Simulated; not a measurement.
# TaN: response to strain

Aim: deform TaN (zz strain of +3 %) and compute stress, forces and field gradients with LAPW, PAW and all-electron datasets made for the crystal.

Program: an electronic-structure code. Level of theory: DFT PBEsol, scalar-relativistic. These are calculated values, not measurements.

## 1. The structure to begin with

Symmetry: P-6m2, No. 187, hexagonal system. Conventional cell: a = 2.938 Å, b = 2.938 Å, c = 2.883 Å, α = 90.00°, β = 90.00°, γ = 120.00°. Around Ta (site symmetry -6m2) lie 6 N at 2.23 Å. N (site symmetry -6m2) has 6 Ta at 2.23 Å as nearest neighbours.

Coordinates:

```
Ta N
1.0
     2.93800    0.00000    0.00000
    -1.46900    2.54438    0.00000
     0.00000    0.00000    2.88300
Ta N
1 1
Direct
  0.33333 0.66667 0.50000
  0.00000 0.00000 0.00000
```

Atoms are numbered in the order of the input: Ta1, N2.

## 2. After the deformation

Space group P-6m2 before, P-6m2 after.

## 3. LAPW, all electrons

The input, input.yaml:

```yaml
crystal:
  lattice:
    - [2.9379988584, 0.0, 0.0]
    - [-1.4689994292, 2.5443816477, 0.0]
    - [0.0, 0.0, 2.96949]
  atoms:
    - { symbol: Ta, position: [0.3333333333, 0.6666666667, 0.5] }
    - { symbol: "N", position: [0.0, 0.0, 0.0] }
kpoints:
  mp_grid: { grid: [12, 12, 10] }
  band_path:
    path:
      - [0.0, 0.0, 0.0]
      - [0.5, 0.0, 0.0]
      - [0.3333333333, 0.3333333333, 0.0]
      - [0.0, 0.0, 0.0]
      - [0.0, 0.0, 0.5]
      - [0.5, 0.0, 0.5]
      - [0.3333333333, 0.3333333333, 0.5]
      - [0.0, 0.0, 0.5]
      - [0.5, 0.0, 0.5]
    npoints: 5
scf:
  occupations: { method: fermi_dirac, width: 0.02 }
hamiltonian:
  xc: pbesol
  pseudopotentials: { kind: all_electron, lapw: { basis_error: 0.0005 } }
output:
  forces: true
  stress: true
  eigenvalues: true
```

Started as:

```sh
$ dft run input.yaml --threads 1 --pin off --max-ram 3072MiB --backend cpu --events-out ev --progress --plain --runs-dir out
```

The program printed:

```text
LAPW: plane waves up to 9.819 Å⁻¹, error target 5.0e-4 eV per atom; small_component_spin mean_spin; N in spheres of 0.960 Å, 7 of its electrons in bands, Dirac shells []; Ta in spheres of 1.294 Å, 43 of its electrons in bands, Dirac shells []
Engine: dft
Pseudopotentials: kind: all_electron
Pseudopotential: Ta, LAPW, valence charge 43, Koelling and Harmon's equation, gaussian nucleus
Pseudopotential: N, LAPW, valence charge 7, Koelling and Harmon's equation, gaussian nucleus
Functional definition: PBEsol
  exchange = pbesol_x
  correlation = pbesol_c
Crystal: 2 atoms, lattice volume = 22.198 Å³
Basis set: ecut = 367.3635496887103 eV, 363 PW (Γ), exchange–correlation at level 2
Bands: 30, of which v1, the nominal top of the filled ones, is band 25 counted from 1 (24 counted from 0)
Symmetry: 12 space group operations
Space group: P-6m2 (ITA 187), of the structure as read, at distance tolerance 2.8e-5 Å
k-points: 114 of 1440 (time reversal used)
Non-local potential: Ta, projectors of the file, none
Non-local potential: N, projectors of the file, none
Initial density: superposition of atomic densities (chi_scale 0.1, normalization cell, long waves kept (reshape's long-wave potential 0.00 eV rms))
Initial wavefunctions: plane waves of lowest kinetic energy (no species holds an atomic orbital)
Functional: x = pbesol(κ = 0.804, μ = 0.12345679012345678), c = pbesol(β = 0.046)
iter 1 solved again at ethr=6.21e-3 eV; its pass at ethr=1.00e-1 eV (dr2=3.11e0 eV) is discarded
SCF iter   1: F=—  HF=-425931.870922 eV  |F-HF|=—  |Δ(HF+E_count)|=         —  Δρ=1.10e-1  dr2=3.11e0  ethr=6.21e-3  ⟨swp⟩=2.0  Hψ=21400  notcnv=0
preconditioner: auto → none  [insulator: Δε(μ)=0.089 eV  Ē_g=22.790 eV  σ=0.020 eV  W_gap=0.70  n_scr=8 (ndim 8)  ℏωp=43.2 eV  f_vac=0.000  D(μ)=0.06/eV (n_scr^D=0)  ε∞_Penn≈4.6]
SCF iter   2: F=—  HF=-425931.467659 eV  |F-HF|=—  |Δ(HF+E_count)|=   4.03e-1  Δρ=7.52e-2  dr2=1.60e0  ethr=6.21e-3  ⟨swp⟩=3.0  Hψ=10615  notcnv=0
iter 3 solved again at ethr=1.17e-4 eV; its pass at ethr=3.21e-3 eV (dr2=5.85e-2 eV) is discarded
SCF iter   3: F=—  HF=-425930.589140 eV  |F-HF|=—  |Δ(HF+E_count)|=   8.79e-1  Δρ=1.78e-2  dr2=5.85e-2  ethr=1.17e-4  ⟨swp⟩=2.0  Hψ=17464  notcnv=0
SCF iter   4: F=—  HF=-425930.581646 eV  |F-HF|=—  |Δ(HF+E_count)|=         —  Δρ=2.54e-3  dr2=2.09e-3  ethr=1.17e-4  ⟨swp⟩=2.0  Hψ=10830  notcnv=0
the basis was enlarged: its passes take 2.2 MiB over the memory plan, 1 of 1 planned eigensolver slots
SCF iter   5: F=—  HF=-425930.577806 eV  |F-HF|=—  |Δ(HF+E_count)|=   3.84e-3  Δρ=1.53e-3  dr2=7.65e-4  ethr=4.18e-6  ⟨swp⟩=2.0  Hψ=10266  notcnv=0
SCF iter   6: F=—  HF=-425930.577338 eV  |F-HF|=—  |Δ(HF+E_count)|=   4.68e-4  Δρ=3.87e-4  dr2=2.66e-5  ethr=1.53e-6  ⟨swp⟩=2.0  Hψ=10264  notcnv=0
SCF iter   7: F=—  HF=-425930.577326 eV  |F-HF|=—  |Δ(HF+E_count)|=   1.26e-5  Δρ=4.35e-5  dr2=2.43e-7  ethr=5.33e-8  ⟨swp⟩=2.0  Hψ=10267  notcnv=0
SCF iter   8: F=-425930.577326 eV  HF=-425930.577326 eV  |F-HF|=5.24e-9  |Δ(HF+E_count)|=   1.01e-7  Δρ=5.56e-6  dr2=4.96e-9  ethr=4.87e-10  ⟨swp⟩=2.6  Hψ=10420  notcnv=0
SCF 1 converged in 8 iterations: F = -425930.577326 eV  dr2 = 4.96e-9
NSCF: frozen V_eff on 41 k-points
SCF converged after 8 iterations
Free energy (F): -425930.577326 eV
Harris-Foulkes:  -425930.577326 eV  (|F-HF|=5.24e-9)
Internal energy: -425930.577233 eV  (E = F + TS)
E sigma→0 (E₀):  -425930.577280 eV
Entropy (-TS):   -0.000092 eV (-0.046 meV/atom)
Fermi energy:    24.555437 eV
--- Per-component energies (eV) ---
  E_band       = -4770.687452
  E_kinetic    = 475229.333838
  E_xc         = -8678.719022
  E_electrostatic = -892481.192050  (all electrons and nuclei)
  E_smearing   = -0.000092  (= −TS)
  E_closure    = 0.000000  (closes the sum)
  E_atoms      = -425908.901655  (free atoms, spherical and without spin; not in F)
  Σ components = -425930.577326   (vs F -425930.577326, Δ=0.00e0)
  Basis errors (estimates in eV, not in F): energy 1.7e-4 per atom: plane waves 1.4e-4 (7.9e-5 summed), levels above the bands 7.5e-187, relativity 1.9e-8, radial functions 2.1e-5, core shells 3.1e-7; eigenvalues (radial functions only) 1.6e-6; not estimated: angular momenta, meshes, grids; target (lapw.basis_error) 5.0e-4; muffin-tin radii N 0.960 Å, Ta 1.294 Å
--- Forces (eV/Å), atoms counted from 1 ---
  atom   1  Ta     0.00000000     0.00000000     0.00000000
  atom   2  N      0.00000000    -0.00000000     0.00000000
  max |Σ_I F_I| component: 9.71e-17 eV/Å
--- Stress (GPa, compression-positive) ---
       -8.374611      -0.000000      -0.000000
       -0.000000      -8.374611      -0.000000
       -0.000000      -0.000000     -27.344614
  P = ⅓ Tr σ = -14.6979 GPa (-146.979 kbar)
--- Band table (eV; the first three rows and the last of 114) ---
  k-point 0: bands = ["-370.9149", "-370.8957", "-370.8957", "-351.7201", "-192.6992", "-192.6992", "-192.6716", "-192.6656", "-192.6656", "-44.0123", "-10.4190", "-10.0761", "-10.0761", "4.2172", "4.2246", "4.2246", "4.2345", "4.2345", "4.2395", "4.3158", "7.0411", "20.2730", "20.2730", "20.2950", "21.4320", "26.7028", "27.7671", "27.7671", "28.2502", "28.2502"]
  k-point 1: bands = ["-370.9149", "-370.8957", "-370.8957", "-351.7201", "-192.6992", "-192.6992", "-192.6716", "-192.6656", "-192.6656", "-44.0089", "-10.4918", "-10.0704", "-10.0704", "4.2192", "4.2231", "4.2231", "4.2355", "4.2370", "4.2370", "4.3158", "7.2272", "19.5057", "20.3495", "20.3495", "22.0953", "26.8190", "26.8190", "27.0523", "28.8819", "28.8819"]
  k-point 2: bands = ["-370.9149", "-370.8957", "-370.8957", "-351.7201", "-192.6992", "-192.6992", "-192.6716", "-192.6656", "-192.6656", "-44.0002", "-10.6781", "-10.0555", "-10.0555", "4.2196", "4.2196", "4.2215", "4.2271", "4.2433", "4.2433", "4.3159", "7.7409", "18.1725", "20.5549", "20.5549", "23.2562", "25.7180", "25.7180", "27.9168", "29.0641", "29.0641"]
  k-point 113: bands = ["-370.9149", "-370.8957", "-370.8957", "-351.7201", "-192.6992", "-192.6992", "-192.6715", "-192.6656", "-192.6656", "-43.8944", "-10.8604", "-10.7055", "-10.6441", "4.1917", "4.2290", "4.2316", "4.2395", "4.2399", "4.2524", "4.2945", "9.1032", "16.5750", "18.1163", "20.5839", "24.0196", "28.7846", "29.2998", "30.7813", "31.6790", "33.0139"]
```

Wall time 35 s (1 thread of Intel Xeon Platinum 8488C (Sapphire Rapids), shared host); peak memory 0.52 GiB.

Read from it: pressure -14.70 GPa; no gap.

## 4. Frozen-core PAW

The input, input.yaml:

```yaml
crystal:
  lattice:
    - [2.9379988584, 0.0, 0.0]
    - [-1.4689994292, 2.5443816477, 0.0]
    - [0.0, 0.0, 2.96949]
  atoms:
    - { symbol: Ta, position: [0.3333333333, 0.6666666667, 0.5] }
    - { symbol: "N", position: [0.0, 0.0, 0.0] }
kpoints:
  mp_grid: { grid: [12, 12, 10] }
scf:
  occupations: { method: fermi_dirac, width: 0.02 }
hamiltonian:
  xc: pbesol
  pseudopotentials: { kind: paw }
output:
  forces: true
  stress: true
  eigenvalues: true
  efg: { contact_densities: true }
```

Started as:

```sh
$ dft run input.yaml --threads 1 --pin off --max-ram 3072MiB --backend cpu --events-out ev --progress --plain --runs-dir out
```

The program printed:

```text
Ta: output.efg is read without spin–orbit coupling, which moves field gradients at and beside such atoms by some per cent and up to a factor of two; PAW files take it under magnetization.noncollinear and magnetization.spin_orbit
[... 1 set-up line as earlier in the session ...]
Pseudopotentials: kind: paw
Pseudopotential: Ta, paw, valence charge 13, recommended cutoff 420 eV (normal)
Pseudopotential: N, paw, valence charge 5, recommended cutoff 420 eV (normal)
[... 3 set-up lines as earlier in the session ...]
Crystal: 2 atoms, lattice volume = 22.198 Å³
Basis set: ecut = 420 eV, 405 PW (Γ), exchange–correlation on 40×40×40 points (8 copies of the dense FFT grid, shifted against one another)
Bands: 13, of which v1, the nominal top of the filled ones, is band 9 counted from 1 (8 counted from 0)
[... 2 set-up lines as earlier in the session ...]
k-points: 114 of 1440 (time reversal used)
Non-local potential: Ta, projectors of the file, l = 0: 3, l = 1: 2, l = 2: 2, l = 3: 1
Non-local potential: N, projectors of the file, l = 0: 2, l = 1: 2, l = 2: 1
PAW form: soft (Blöchl's): semilocal exchange-correlation on the pseudo side does not see the compensation charge
PAW frozen core: Ta, regenerated for the run's functional, and the local potential with it (the file was generated under x = pbe(κ = 0.804, μ = 0.2195149727645171), c = pbe(β = 0.06672455060314922))
PAW frozen core: N, regenerated for the run's functional, and the local potential with it (the file was generated under x = pbe(κ = 0.804, μ = 0.2195149727645171), c = pbe(β = 0.06672455060314922))
PAW one-centre angular grid: Ta, 590 points (default); XC on 64 Gauss nodes
PAW one-centre angular grid: N, 110 points (default); XC on 64 Gauss nodes
Initial density: superposition of atomic densities (neutral atoms: chi_scale 0, normalization atom), corrected by the library's trained network
Initial wavefunctions: pseudopotential atomic-orbital guess
[... 1 set-up line as earlier in the session ...]
SCF iter   1: F=—  HF=-10187.584239 eV  |F-HF|=—  |Δ(HF+E_count)|=         —  Δρ=1.67e-2  dr2=5.77e-2  ethr=1.77e-3  ⟨swp⟩=6.1  Hψ=7687  notcnv=0
preconditioner: auto → none  [insulator: Δε(μ)=0.125 eV  Ē_g=10.643 eV  σ=0.020 eV  W_gap=0.83  n_scr=8 (ndim 8)  ℏωp=24.9 eV  f_vac=0.000  D(μ)=0.06/eV (n_scr^D=0)  ε∞_Penn≈6.5]
SCF iter   2: F=—  HF=-10187.573602 eV  |F-HF|=—  |Δ(HF+E_count)|=   1.06e-2  Δρ=5.46e-3  dr2=6.24e-3  ethr=3.20e-4  ⟨swp⟩=2.0  Hψ=2782  notcnv=0
SCF iter   3: F=—  HF=-10187.572605 eV  |F-HF|=—  |Δ(HF+E_count)|=   9.97e-4  Δρ=8.50e-4  dr2=7.65e-5  ethr=3.47e-5  ⟨swp⟩=2.1  Hψ=2333  notcnv=0
SCF iter   4: F=—  HF=-10187.572615 eV  |F-HF|=—  |Δ(HF+E_count)|=   9.99e-6  Δρ=1.32e-4  dr2=1.27e-6  ethr=4.25e-7  ⟨swp⟩=2.2  Hψ=1915  notcnv=0
iter 5 did not close the SCF: its close was put off for the readings that it lacked (scf_convergence_deferred on its scf_iter line)
SCF iter   5: F=-10187.572616 eV  HF=-10187.572616 eV  |F-HF|=9.65e-9  |Δ(HF+E_count)|=   8.12e-7  Δρ=1.46e-5  dr2=1.34e-8  ethr=7.03e-9  ⟨swp⟩=2.4  Hψ=2267  notcnv=0
SCF iter   6: F=-10187.572616 eV  HF=-10187.572616 eV  |F-HF|=1.51e-10  |Δ(HF+E_count)|=   1.16e-8  Δρ=1.27e-6  dr2=2.73e-10  ethr=7.43e-11  ⟨swp⟩=1.9  Hψ=4776  notcnv=0
the search or the solves at the SCF's close seem to have found levels that the self-consistency loop had missed (the run counts 1). By its estimate they hold under 1e-12 electrons; where the run keeps them, the occupations were computed again with them
SCF 1 converged in 6 iterations: F = -10187.572616 eV  dr2 = 2.73e-10
SCF converged after 6 iterations
Free energy (F): -10187.572616 eV
Harris-Foulkes:  -10187.572616 eV  (|F-HF|=1.51e-10)
Internal energy: -10187.572523 eV  (E = F + TS)
E sigma→0 (E₀):  -10187.572569 eV
Entropy (-TS):   -0.000093 eV (-0.046 meV/atom)
Fermi energy:    19.500815 eV
--- Per-component energies (eV) ---
  E_band       = -65.489109
  E_kinetic    = 496.307486
  E_local      = -621.946818  (includes V_loc(G=0)·N_el)
  E_nonlocal   = 62.031127
  E_hartree    = 206.611069
  E_xc         = -277.155996
  E_vxc        = -280.695528  (∫ρ·V_xc dr)
  E_paw        = -8394.902406  (= ΣΔE_a)
  E_vpaw       = -134.407656  (= ΣTr[D̂ρ^β])
  E_aug_tail   = 0.000225  (compensation charges beyond the density's cutoff)
  E_ewald      = -1658.758955
  E_core_change = 0.241745  (= ΣΔE_core)
  E_smearing   = -0.000093  (= −TS)
  E_closure    = -0.000000  (closes the sum)
  Σ components = -10187.572616   (vs F -10187.572616, Δ=0.00e0)
--- Forces (eV/Å), atoms counted from 1 ---
  atom   1  Ta     0.00000000     0.00000000     0.00000000
  atom   2  N      0.00000000    -0.00000000     0.00000000
  max |Σ_I F_I| component: 2.22e-16 eV/Å
--- Stress (GPa, compression-positive) ---
       -8.540115      -0.000000      -0.000000
       -0.000000      -8.540115      -0.000000
       -0.000000      -0.000000     -27.561183
  P = ⅓ Tr σ = -14.8805 GPa (-148.805 kbar)
--- PAW observables at the nuclei: V_zz in 10²¹ V/m², potentials from the cell's mean, atoms counted from 1 ---
  atom   1  Ta V_zz =    +7.746445   η = 0.0000   by run symmetry: allowed
            electrostatic potential = -14500.107888 V   contact ρ = 8144139.573442 e/Å³
  atom   2  N  V_zz =    +0.644999   η = 0.0000   by run symmetry: allowed
            electrostatic potential = -528.122896 V   contact ρ = 1404.177188 e/Å³
--- Band table (eV; the first three rows and the last of 114) ---
  k-point 0: bands = ["-49.0662", "-15.4742", "-15.1235", "-15.1235", "1.9632", "15.2119", "15.2119", "15.2344", "16.3665", "21.6418", "22.7115", "22.7115", "23.1896"]
  k-point 1: bands = ["-49.0628", "-15.5472", "-15.1179", "-15.1179", "2.1504", "14.4430", "15.2882", "15.2882", "17.0320", "21.7628", "21.7628", "21.9920", "23.8224"]
  k-point 2: bands = ["-49.0541", "-15.7340", "-15.1032", "-15.1032", "2.6657", "13.1080", "15.4924", "15.4924", "18.1936", "20.6622", "20.6622", "22.8576", "24.0055"]
  k-point 113: bands = ["-48.9481", "-15.9153", "-15.7540", "-15.6922", "4.0017", "11.5125", "13.0518", "15.5201", "18.9580", "23.7217", "24.2419", "25.7265", "26.6221"]
```

It took 4.1 s on 1 thread of Intel Xeon Platinum 8488C (Sapphire Rapids), shared host; peak memory 0.43 GiB.

In short: pressure -14.88 GPa; no gap; Vzz Ta1 7.75 (η = 0.00), N2 0.64 (η = 0.00) (10²¹ V/m²).

(Continued in part 2 of 2.)
